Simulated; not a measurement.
# Cr2CoO4 (Fd-3m): electronic structure

Aim: bands, density of states, charges and moments of Cr2CoO4 (Fd-3m) at its relaxed cell.

Program: an electronic-structure code. Level of theory: DFT PBE+U (U_eff = 3.7 eV on Cr 3d, 3.3 eV on Co 3d), scalar-relativistic, plane waves, PAW. These are calculated values, not measurements.

**The experiment to reproduce.**

From “Observation of an inter-sublattice exchange magnon in CoCr2O4 and analysis of magnetic ordering”, 2013, arxiv:1304.6525, for a ceramic of Cr2CoO4: lattice constant a 8.328 ± 0.002 Å.

The runs below are set against these values where they give the same quantity.

### Step 1. The starting structure

Symmetry: Fd-3m, No. 227, cubic system. The conventional cell has a = 8.450 Å, b = 8.450 Å, c = 8.450 Å, α = 90.00°, β = 90.00°, γ = 90.00°. Cr (site symmetry -3m) has 6 O at 2.02 Å as nearest neighbours. Co (site symmetry -43m) has 4 O at 2.01 Å as nearest neighbours. O (site symmetry 3m) has 1 Co at 2.01 Å and 3 Cr at 2.02 Å as nearest neighbours.

Structure file:

```xyz
14
Lattice="0.0000 4.2252 4.2252 4.2252 0.0000 4.2252 4.2252 4.2252 0.0000" Properties=species:S:1:pos:R:3 pbc="T T T"
Cr    1.0563    1.0563    1.0563
Cr    1.0563    3.1689    3.1689
Cr    3.1689    3.1689    1.0563
Cr    3.1689    1.0563    3.1689
Co    6.3377    6.3377    6.3377
Co    4.2252    4.2252    4.2252
O     7.4954    7.4954    7.4954
O     3.0675    5.3828    5.3828
O     5.1801    5.1801    7.4954
O     5.3828    3.0675    5.3828
O     7.4954    5.1801    5.1801
O     3.0675    3.0675    3.0675
O     5.1801    7.4954    5.1801
O     5.3828    5.3828    3.0675
```

Starting moments: Cr 2.75; Co -2.71 μB.

### Step 2. A single point with the electronic structure

input.yaml reads:

```yaml
crystal:
  lattice:
    - [0.0, 4.2251628909, 4.2251628909]
    - [4.2251628909, 0.0, 4.2251628909]
    - [4.2251628909, 4.2251628909, 0.0]
  atoms:
    - { symbol: Cr, position: [0.125, 0.125, 0.125], spin: 2.75 }
    - { symbol: Cr, position: [0.625, 0.125, 0.125], spin: 2.75 }
    - { symbol: Cr, position: [0.125, 0.125, 0.625], spin: 2.75 }
    - { symbol: Cr, position: [0.125, 0.625, 0.125], spin: 2.75 }
    - { symbol: Co, position: [0.75, 0.75, 0.75], spin: -2.71 }
    - { symbol: Co, position: [0.5, 0.5, 0.5], spin: -2.71 }
    - { symbol: O, position: [0.8869988343, 0.8869988343, 0.8869988343] }
    - { symbol: O, position: [0.910996503, 0.3630011657, 0.3630011657] }
    - { symbol: O, position: [0.8869988343, 0.8869988343, 0.339003497] }
    - { symbol: O, position: [0.3630011657, 0.910996503, 0.3630011657] }
    - { symbol: O, position: [0.339003497, 0.8869988343, 0.8869988343] }
    - { symbol: O, position: [0.3630011657, 0.3630011657, 0.3630011657] }
    - { symbol: O, position: [0.8869988343, 0.339003497, 0.8869988343] }
    - { symbol: O, position: [0.3630011657, 0.3630011657, 0.910996503] }
basis:
  ecutwfc: 420
  ecutrho_ratio: 4
kpoints:
  mp_grid: { grid: [4, 4, 4] }
  band_path:
    path:
      - [[0.0, 0.0, 0.0], [0.5, 0.0, 0.5], [0.625, 0.25, 0.625]]
      - [[0.375, 0.375, 0.75], [0.0, 0.0, 0.0], [0.5, 0.5, 0.5], [0.5, 0.25, 0.75], [0.5, 0.0, 0.5]]
    npoints: 10
hamiltonian:
  xc: pbe
  hubbard:
    sites:
      - { species: Cr, l: d, u_eff: 3.7 }
      - { species: Co, l: d, u_eff: 3.3 }
scf:
  occupations: { method: gaussian, width: 0.05 }
  lower_state_search: "off"
  n_extra_bands: 53
output:
  forces: true
  stress: true
  eigenvalues: true
  populations: true
  hubbard: { sites: [{ species: Cr, l: d }, { species: Co, l: d }] }
  dos: { projected: true, de: 0.02, nscf_kmesh: { grid: [6, 6, 6] } }
  bader: false
magnetization:
  spin_polarized: true
checkpoint:
  read: start.run
  write: ck
  compress: false
  write_wavefunctions: false
  write_every: 100000
```

It reads its starting density from start.run, saved by an earlier run on this cell.

Run with:

```
$ dft run input.yaml --threads 4 --pin off --max-ram 10240MiB --backend cpu --events-out ev --progress --plain --runs-dir out
```

Standard output:

```text
Warning: checkpoint.read: spin seed differs: saved 35ce9ddd3d01…, current fddf8b8425df…; the loaded state replaces the seed-built initial guess (but the starting_ns of a DFT+U solve that opens without the state's occupation matrices), so the run may converge into the producing seed's basin, or, where the symmetry group that follows from this deck's starting moments and starting_ns does not hold the saved magnetisation, lose that magnetisation at its first build. Where atoms have moved since the state was saved, this difference can also decide whether moments are moved with them. A self-consistent run of this deck without the state starts from its starting moments and, under a DFT+U term, its starting_ns
Warning: RAYON_NUM_THREADS=4 ignored (pool sized by the plan → 4); use --threads N
Cr: projections on atomic orbitals take those of the free atom [Ne] 3s2 3p6 3d5 4s1, of charge +0.00 (hamiltonian.pseudopotentials.projection_atoms); the dataset's partial waves leave at most 7.0e-7 of an orbital's norm unspanned inside its sphere
Co: projections on atomic orbitals take those of the free atom [Ne] 3s2 3p6 3d7 4s2, of charge +0.00 (hamiltonian.pseudopotentials.projection_atoms); the dataset's partial waves leave at most 1.4e-6 of an orbital's norm unspanned inside its sphere
O: projections on atomic orbitals take those of the free atom [He] 2s2 2p4, of charge +0.00 (hamiltonian.pseudopotentials.projection_atoms); the dataset's partial waves leave at most 1.9e-8 of an orbital's norm unspanned inside its sphere
scf.n_extra_bands = 53 over 69 filled bands (N_el = 138.0): the run solves 122 bands
Engine: dft, aarch64-unknown-linux-gnu
Pseudopotentials: kind: paw
Pseudopotential: Cr, paw, valence charge 14, recommended cutoff 420 eV (normal), Cr.paw
Pseudopotential: Co, paw, valence charge 17, recommended cutoff 420 eV (normal), Co.paw
Pseudopotential: O, paw, valence charge 6, recommended cutoff 420 eV (normal), O.paw
Functional definition: PBE
  parameter kappa = 0.804
  parameter beta = 0.06672455060314922
  exchange = pbe_x(kappa = kappa, mu = beta*pi^2/3)
  correlation = pbe_c(beta = beta)
Crystal: 14 atoms, lattice volume = 150.855 Å³
Basis set: ecut = 420 eV, 2891 PW (Γ), exchange–correlation on 80×80×80 points (8 copies of the dense FFT grid, shifted against one another)
Bands: 122, of which v1, the nominal top of the filled ones, is band 69 counted from 1 (68 counted from 0)
Symmetry: 48 space group operations
Space group: Fd-3m (ITA 227), of the structure as read, at distance tolerance 5.3e-5 Å
Magnetic group: BNS 227.128 (UNI 1630), of the structure as read, at distance tolerance 5.3e-5 Å
k-points: 8 of 64
Non-local potential: Cr, projectors of the file, l = 0: 3, l = 1: 2, l = 2: 3, l = 3: 1
Non-local potential: Co, projectors of the file, l = 0: 3, l = 1: 2, l = 2: 3, l = 3: 1
Non-local potential: O, projectors of the file, l = 0: 2, l = 1: 2, l = 2: 1
PAW form: soft (Blöchl's): semilocal exchange-correlation on the pseudo side does not see the compensation charge
PAW one-centre angular grid: Cr, 590 points (default); XC on 64 Gauss nodes
PAW one-centre angular grid: Co, 590 points (default); XC on 64 Gauss nodes
PAW one-centre angular grid: O, 110 points (default); XC on 64 Gauss nodes
Initial density: read from a saved state, or passed on in memory by an earlier SCF of this step, an earlier step, the calling program or the single point that the run made first
Stability of the state it starts from, as read at its close in the collinear treatment: not read negative (Ritz values of 1 − χ₀K, real part plus size of imaginary part, from 0.84 to 1.1, by its mixing steps under the symmetry group of the SCF that read it); its run was given moments
Starting moments: Σ|m| = 16.42 μB on 6 of 14 sites; this step starts from the density that it was given
Initial wavefunctions: pseudopotential atomic-orbital guess
Functional: x = pbe(κ = 0.804, μ = 0.2195149727645171), c = pbe(β = 0.06672455060314922)
iter 1 solved again at ethr=2.76e-8 eV; its pass at ethr=3.10e-3 eV (dr2=3.81e-5 eV) is discarded
SCF iter   1: F=—  HF=-28296.396711 eV  |F-HF|=—  |Δ(HF+E_count)|=         —  Δρ=2.47e-7 (↑2.47e-7 ↓2.17e-7)  dr2=1.36e-10  dr2_m=5.27e-12  M=6.000 μB ∫|m|=18.312 μB  β_m=0.30  ethr=2.76e-8  ⟨swp⟩=5.2  Hψ=14387  notcnv=0  defer=1
eigensolver tolerance schedule: the retry pair's looser diagonalisation over-reported the residual by 280111.73 of it (diagonalisation noise at an unbounded share of the residual, at the tolerance the schedule requests for it); recorded, not acted on — ethr = c·dr2/N_el stays at c = 1.0e-1
preconditioner: auto → Resta (q_TF=auto, 2.688 Å⁻¹)  ε∞=3.8  [insulator: Δε(μ)=2.556 eV  Ē_g=17.270 eV  σ=0.050 eV  W_gap=1.00  n_scr=58 (ndim 8)  ℏωp=28.7 eV  f_vac=0.042  D(μ)=0.00/eV (n_scr^D=0)  ε∞_Penn≈3.8]
spin=Collinear: Resta preconditioning applied to the charge; magnetization (m = ρ↑ − ρ↓) channel mixes plain (no charge-response kernel on spin).
SCF iter   2: F=-28296.396711 eV  HF=-28296.396711 eV  |F-HF|=7.28e-12  |Δ(HF+E_count)|=   1.65e-7  Δρ=9.01e-8 (↑9.01e-8 ↓8.81e-8)  dr2=3.52e-11  dr2_m=3.17e-13  M=6.000 μB ∫|m|=18.312 μB  ethr=1.00e-12  ⟨swp⟩=7.8  Hψ=6812  notcnv=0
SCF 1 converged in 2 iterations: F = -28296.396711 eV  dr2 = 3.52e-11
NSCF: frozen V_eff on 62 k-points
NSCF: frozen V_eff on 16 k-points
SCF converged after 2 iterations
Magnetization: 6.0000 μB (72.0000 up, 66.0000 down)
Absolute magnetization: 18.3083 μB (∫|ρ↑−ρ↓|, with the PAW one-centre terms)
Spin contamination: 5.9626 ħ² per cell (⟨S²⟩ above its minimum at these occupations)
Per-site moments (μB) at R_I (Å): [(2.4968306230667237, 0.831720734818862), (2.4968306230667254, 0.8317207348188621), (2.496830623066722, 0.8317207348188621), (2.496830623066722, 0.8317207348188621), (-2.4596429338584884, 0.8271321552368686), (-2.4596429338584875, 0.8271321552368683), (-0.07759992130499578, 0.8271321552368689), (-0.07759992130499634, 0.8271321552368683), (-0.07759992130499593, 0.8271321552368686), (-0.0775999213049963, 0.8271321552368683), (-0.07759992130499606, 0.8271321552368686), (-0.07759992130499611, 0.8271321552368686), (-0.0775999213049961, 0.8271321552368686), (-0.07759992130499652, 0.8271321552368683)]
Free energy (F): -28296.396711 eV
Harris-Foulkes:  -28296.396711 eV  (|F-HF|=7.28e-12)
Internal energy: -28296.396711 eV  (E = F + TS)
E sigma→0 (E₀):  -28296.396711 eV
Fermi energy:    11.250411 eV
--- Per-component energies (eV) ---
  E_band       = -1751.241360
  E_kinetic    = 3640.677456
  E_local      = -16041.173214  (includes V_loc(G=0)·N_el)
  E_nonlocal   = 1635.792340
  E_hartree    = 6565.554962
  E_xc         = -1452.288241
  E_vxc        = -1856.204547  (∫ρ·V_xc dr)
  E_hubbard    = 8.870748  (on-site DFT+U / exact-exchange correction)
  E_vhub       = -38.194274  (the Hubbard potential's part of the band-sum identity)
  E_paw        = -9083.264433  (= ΣΔE_a)
  E_vpaw       = -2223.270140  (= ΣTr[D̂ρ^β])
  E_aug_tail   = 0.021135  (compensation charges beyond the density's cutoff)
  E_ewald      = -13570.587463
  E_smearing   = -0.000000  (= −TS)
  E_closure    = -0.000000  (closes the sum)
  Σ components = -28296.396711   (vs F -28296.396711, Δ=0.00e0)
--- Forces (eV/Å), atoms counted from 1 ---
  atom   1  Cr     0.00000000    -0.00000000     0.00000000
  atom   2  Cr     0.00000000    -0.00000000     0.00000000
  atom   3  Cr     0.00000000    -0.00000000    -0.00000000
  atom   4  Cr     0.00000000    -0.00000000     0.00000000
  atom   5  Co     0.00000000     0.00000000     0.00000000
  atom   6  Co     0.00000000     0.00000000    -0.00000000
  atom   7  O     -0.00076110    -0.00076110    -0.00076110
  atom   8  O      0.00076110    -0.00076110    -0.00076110
  atom   9  O      0.00076110     0.00076110    -0.00076110
  atom  10  O     -0.00076110     0.00076110    -0.00076110
  atom  11  O     -0.00076110     0.00076110     0.00076110
  atom  12  O      0.00076110     0.00076110     0.00076110
  atom  13  O      0.00076110    -0.00076110     0.00076110
  atom  14  O     -0.00076110    -0.00076110     0.00076110
  max |Σ_I F_I| component: 5.85e-18 eV/Å
--- Stress (GPa, compression-positive) ---
       -0.046940      -0.000000       0.000000
       -0.000000      -0.046940      -0.000000
        0.000000      -0.000000      -0.046940
  P = ⅓ Tr σ = -0.0469 GPa (-0.469 kbar)
--- Band table (eV; the first three rows and the last of 16) ---
  k-point 0 ↑: bands = ["-82.5776", "-82.5766", "-62.2114", "-62.1936", "-62.1936", "-62.1936", "-45.9209", "-45.9209", "-45.9209", "-45.9199", "-45.9199", "-45.9199", "-33.6839", "-33.5799", "-33.5799", "-33.5799", "-33.5322", "-33.5322", "-33.4810", "-33.4810", "-33.4810", "-33.4784", "-33.4784", "-33.4784", "-8.4001", "-7.1620", "-7.0713", "-7.0713", "-7.0713", "-6.9332", "-6.9332", "-6.9332", "2.6916", "3.8144", "3.8144", "3.8144", "5.0369", "5.3286", "5.3286", "5.4707", "5.4707", "6.3087", "6.3087", "6.3087", "6.6142", "6.6142", "6.6142", "7.2843", "7.2843", "7.2843", "7.5602", "7.5602", "8.0862", "8.0862", "8.0862", "8.5008", "8.5008", "8.5008", "8.5943", "8.5943", "8.5943", "8.7357", "8.7357", "8.7357", "9.0099", "9.1784", "9.1784", "9.3303", "9.3303", "9.3963", "9.3963", "9.3963", "12.8021", "12.8021", "12.8021", "13.7817", "13.7817", "13.7817", "14.0879", "14.0879", "14.0879", "14.1637", "14.1637", "14.1637", "14.1659", "14.1682", "14.1682", "18.4479", "18.6696", "18.6696", "18.6696", "19.2410", "19.2410", "19.2410", "21.7696", "23.1429", "23.1429", "23.4036", "23.4036", "23.4036", "23.9067", "24.4821", "24.4821", "25.5277", "26.7324", "26.7324", "26.7324", "27.9971", "27.9971", "27.9971", "28.4630", "28.4630", "29.6070", "29.6070", "29.6070", "29.7106", "29.7106", "29.7106", "30.0285", "30.4834", "30.4834", "30.4834"]
[... 3 lines left out ...]
Occupation matrices written to <dir>
--- Löwdin populations: 14 sites ---
  site symbol       q [e]    m [muB]
     0     Cr     12.7147     2.9770
     1     Cr     12.7147     2.9770
     2     Cr     12.7147     2.9770
     3     Cr     12.7147     2.9770
     4     Co     15.7666    -2.6349
     5     Co     15.7666    -2.6349
     6      O      6.8613    -0.0950
     7      O      6.8613    -0.0950
     8      O      6.8613    -0.0950
     9      O      6.8613    -0.0950
    10      O      6.8613    -0.0950
    11      O      6.8613    -0.0950
    12      O      6.8613    -0.0950
    13      O      6.8613    -0.0950
  spilling = 0.005196 (of n_electrons = 138.000000)
--- Occupation matrices: 6 shells (run DFT+U table (all-electron-ortho-atomic); ε = 8.42e-5) ---
  Cr0 d_3D: site group D3d (-3m)
  Cr0 d_3D up     Tr n = 3.6265  λ = 0.332 0.332 0.986 0.988 0.988  [2× z2 0.50 (Eg 1.00) Eg(1.00) | xz 0.33 (T2g 1.00) A1g(1.00) | 2× xz 0.33 (T2g 1.00) Eg(1.00)]
  Cr0 d_3D dn     Tr n = 0.6860  λ = 0.074 0.074 0.080 0.229 0.229  [2× xz 0.33 (T2g 0.99) Eg(1.00) | xz 0.33 (T2g 1.00) A1g(1.00) | 2× z2 0.50 (Eg 0.99) Eg(1.00)]
  Cr1 d_3D: site group D3d (-3m)
  Cr1 d_3D up     Tr n = 3.6265  λ = 0.332 0.332 0.986 0.988 0.988  [2× z2 0.50 (Eg 1.00) Eg(1.00) | xz 0.33 (T2g 1.00) A1g(1.00) | 2× xz 0.33 (T2g 1.00) Eg(1.00)]
  Cr1 d_3D dn     Tr n = 0.6860  λ = 0.074 0.074 0.080 0.229 0.229  [2× xz 0.33 (T2g 0.99) Eg(1.00) | xz 0.33 (T2g 1.00) A1g(1.00) | 2× z2 0.50 (Eg 0.99) Eg(1.00)]
  Cr2 d_3D: site group D3d (-3m)
  Cr2 d_3D up     Tr n = 3.6265  λ = 0.332 0.332 0.986 0.988 0.988  [2× z2 0.50 (Eg 1.00) Eg(1.00) | xz 0.33 (T2g 1.00) A1g(1.00) | 2× xz 0.33 (T2g 1.00) Eg(1.00)]
  Cr2 d_3D dn     Tr n = 0.6860  λ = 0.074 0.074 0.080 0.229 0.229  [2× xz 0.33 (T2g 0.99) Eg(1.00) | xz 0.33 (T2g 1.00) A1g(1.00) | 2× z2 0.50 (Eg 0.99) Eg(1.00)]
  Cr3 d_3D: site group D3d (-3m)
  Cr3 d_3D up     Tr n = 3.6265  λ = 0.332 0.332 0.986 0.988 0.988  [2× z2 0.50 (Eg 1.00) Eg(1.00) | xz 0.33 (T2g 1.00) A1g(1.00) | 2× xz 0.33 (T2g 1.00) Eg(1.00)]
  Cr3 d_3D dn     Tr n = 0.6860  λ = 0.074 0.074 0.080 0.229 0.229  [2× xz 0.33 (T2g 0.99) Eg(1.00) | xz 0.33 (T2g 1.00) A1g(1.00) | 2× z2 0.50 (Eg 0.99) Eg(1.00)]
  Co4 d_3D: site group Td (-43m)
  Co4 d_3D up     Tr n = 2.3099  λ = 0.110 0.110 0.110 0.990 0.990  [3× xz 0.33 (T2 1.00) T2(1.00) | 2× z2 0.50 (E 1.00) E(1.00)]
  Co4 d_3D dn     Tr n = 4.9699  λ = 0.992 0.992 0.992 0.997 0.997  [3× xz 0.33 (T2 1.00) T2(1.00) | 2× z2 0.50 (E 1.00) E(1.00)]
  Co5 d_3D: site group Td (-43m)
  Co5 d_3D up     Tr n = 2.3099  λ = 0.110 0.110 0.110 0.990 0.990  [3× xz 0.33 (T2 1.00) T2(1.00) | 2× z2 0.50 (E 1.00) E(1.00)]
  Co5 d_3D dn     Tr n = 4.9699  λ = 0.992 0.992 0.992 0.997 0.997  [3× xz 0.33 (T2 1.00) T2(1.00) | 2× z2 0.50 (E 1.00) E(1.00)]
  Tr n, λ and their labels are of the run-group-symmetrised matrices; stabiliser: 48 of 96 elements of G0×{1,Θ} (closed), max defect 3.2e-15 at τ = 1.8e-5
```

It took 41 s on 4 threads of Arm Neoverse V1, shared host; peak memory 1.8 GiB.

Result: volume 10.775 Å³/atom, pressure -0.05 GPa, gap on the mesh 2.56 eV, moments in the atoms' spheres Cr 2.50; Co -2.46; O -0.08 μB.

Levels next to the Fermi level at the named points, in eV from the valence-band top:

| point | filled | empty |
| --- | --- | --- |
| Γ ↑ | -0.59 -0.59 -0.59 | 2.81 2.81 2.81 |
| X ↑ | -0.17 -0.07 -0.07 | 2.54 2.54 2.84 |
| U ↑ | -0.11 -0.09 -0.04 | 2.65 2.75 2.94 |
| K ↑ | -0.11 -0.09 -0.04 | 2.65 2.75 2.94 |
| L ↑ | -0.27 -0.07 -0.07 | 3.08 3.08 3.17 |
| W ↑ | -0.12 -0.11 -0.11 | 2.71 2.71 2.95 |
| Γ ↓ | -0.41 -0.41 -0.41 | 3.56 3.62 3.62 |
| X ↓ | -1.39 -1.05 -1.05 | 4.21 4.21 4.34 |
| U ↓ | -1.16 -1.03 -1.02 | 4.22 4.38 4.55 |
| K ↓ | -1.16 -1.03 -1.02 | 4.22 4.38 4.55 |
| L ↓ | -0.97 -0.75 -0.75 | 4.07 4.07 4.36 |
| W ↓ | -1.21 -1.09 -1.09 | 4.45 4.45 4.49 |

Highest filled and lowest empty level along the path:

| distance (1/Å) | highest filled (eV) | lowest empty (eV) |
| --- | --- | --- |
| 0.00 | -0.41 | 2.81 |
| 0.15 | -0.46 | 2.81 |
| 0.30 | -0.37 | 2.81 |
| 0.45 | -0.15 | 2.81 |
| 0.59 | -0.03 | 2.60 |
| 0.74 | -0.07 | 2.54 |
| 0.80 | -0.07 | 2.54 |
| 0.85 | -0.08 | 2.56 |
| 0.90 | -0.08 | 2.58 |
| 0.95 | -0.07 | 2.61 |
| 1.01 | -0.04 | 2.65 |
| 1.09 | -0.01 | 2.71 |
| 1.24 | -0.03 | 2.79 |
| 1.40 | -0.21 | 2.81 |
| 1.56 | -0.43 | 2.81 |
| 1.72 | -0.41 | 2.81 |
| 1.86 | -0.41 | 2.82 |
| 1.99 | -0.45 | 2.84 |
| 2.12 | -0.36 | 2.90 |
| 2.25 | -0.19 | 2.97 |
| 2.37 | -0.08 | 3.05 |
| 2.49 | -0.07 | 3.06 |
| 2.60 | -0.05 | 2.98 |
| 2.70 | -0.03 | 2.84 |
| 2.81 | -0.04 | 2.73 |
| 2.91 | -0.08 | 2.69 |
| 3.00 | -0.11 | 2.70 |
| 3.08 | -0.10 | 2.67 |
| 3.15 | -0.09 | 2.62 |
| 3.23 | -0.08 | 2.57 |
| 3.30 | -0.07 | 2.54 |

The density of states, summed over windows 1 eV wide (valence-band top at zero):

| from | to | up | down | O 2p | Cr 3d | Co 3d |
| --- | --- | --- | --- | --- | --- | --- |
| -7 | -6 | 1.04 | 0.00 | 0.54 | 0.44 | 0.01 |
| -6 | -5 | 3.98 | 3.55 | 4.15 | 1.62 | 1.31 |
| -5 | -4 | 4.78 | 8.52 | 7.37 | 2.16 | 3.21 |
| -4 | -3 | 8.62 | 5.16 | 8.95 | 2.85 | 1.53 |
| -3 | -2 | 4.54 | 6.93 | 7.51 | 1.71 | 1.90 |
| -2 | -1 | 8.01 | 8.16 | 7.47 | 4.34 | 3.91 |
| -1 | 0 | 8.98 | 1.68 | 4.40 | 3.28 | 2.61 |
| 0 | 1 | 0.00 | 0.00 | 0.00 | 0.00 | 0.00 |
| 1 | 2 | 0.00 | 0.00 | 0.00 | 0.00 | 0.00 |
| 2 | 3 | 2.63 | 0.00 | 0.20 | 0.89 | 1.23 |
| 3 | 4 | 7.75 | 0.58 | 1.46 | 3.45 | 2.87 |
| 4 | 5 | 3.67 | 7.78 | 1.52 | 7.90 | 1.10 |
| 5 | 6 | 0.25 | 11.86 | 1.60 | 9.62 | 0.02 |

The projection uses the shells of the potentials' files: it has no valence p orbitals on Co, so such weight is missing from the shares.

The shells' filling, with natural orbitals sorted by occupation:

| shell | channel | electrons | over 0.8 | 0.2 to 0.8 | under 0.2 |
| --- | --- | --- | --- | --- | --- |
| Cr 3d (atom 1) | up | 3.63 | 3 | 2 | 0 |
| Cr 3d (atom 1) | down | 0.69 | 0 | 2 | 3 |
| Co 3d (atom 5) | up | 2.31 | 2 | 0 | 3 |
| Co 3d (atom 5) | down | 4.97 | 5 | 0 | 0 |

Spin moments on the atoms, as numbers (put along z; the direction is arbitrary without spin–orbit coupling):

| atom | x (μB) | y (μB) | z (μB) |
| --- | --- | --- | --- |
| Cr1 | 0.00 | 0.00 | 2.50 |
| Cr2 | 0.00 | 0.00 | 2.50 |
| Cr3 | 0.00 | 0.00 | 2.50 |
| Cr4 | 0.00 | 0.00 | 2.50 |
| Co5 | 0.00 | 0.00 | -2.46 |
| Co6 | 0.00 | 0.00 | -2.46 |
| O7 | 0.00 | 0.00 | -0.08 |
| O8 | 0.00 | 0.00 | -0.08 |
| O9 | 0.00 | 0.00 | -0.08 |
| O10 | 0.00 | 0.00 | -0.08 |
| O11 | 0.00 | 0.00 | -0.08 |
| O12 | 0.00 | 0.00 | -0.08 |
| O13 | 0.00 | 0.00 | -0.08 |
| O14 | 0.00 | 0.00 | -0.08 |

### Step 3. Results

```
               quantity                          value
               pressure                      -0.05 GPa
                    gap  2.53 eV on the path, indirect
spin moments in spheres  Cr 2.50; Co -2.46; O -0.08 μB
```

What this shows: Only this one magnetic order is considered here. The gap on the path is indirect, 2.53 eV, with the valence top between K and Γ and the conduction bottom between Γ and X; the top 0.3 eV of the valence band is led by O 2p (45 % of the projected weight, then Cr 3d with 28 %), the lowest 0.3 eV of the conduction band by Cr 3d (43 % of the projected weight, then Co 3d with 39 %). Measured lattice constant a of Cr2CoO4: 8.328 Å (ceramic; “Observation of an inter-sublattice exchange magnon in CoCr2O4 and analysis of magnetic ordering”, 2013, arxiv:1304.6525). This calculation gives 8.450 Å (+1.5 %). 3 values of this kind are on record (8.328 to 8.3351 Å); this one was drawn at random among those near their median, those with a stated uncertainty first. The calculation is for 0 K without zero-point motion. With a Hubbard U or exact exchange the result depends on the state in which the open shell ends, and a lower one can't be excluded.
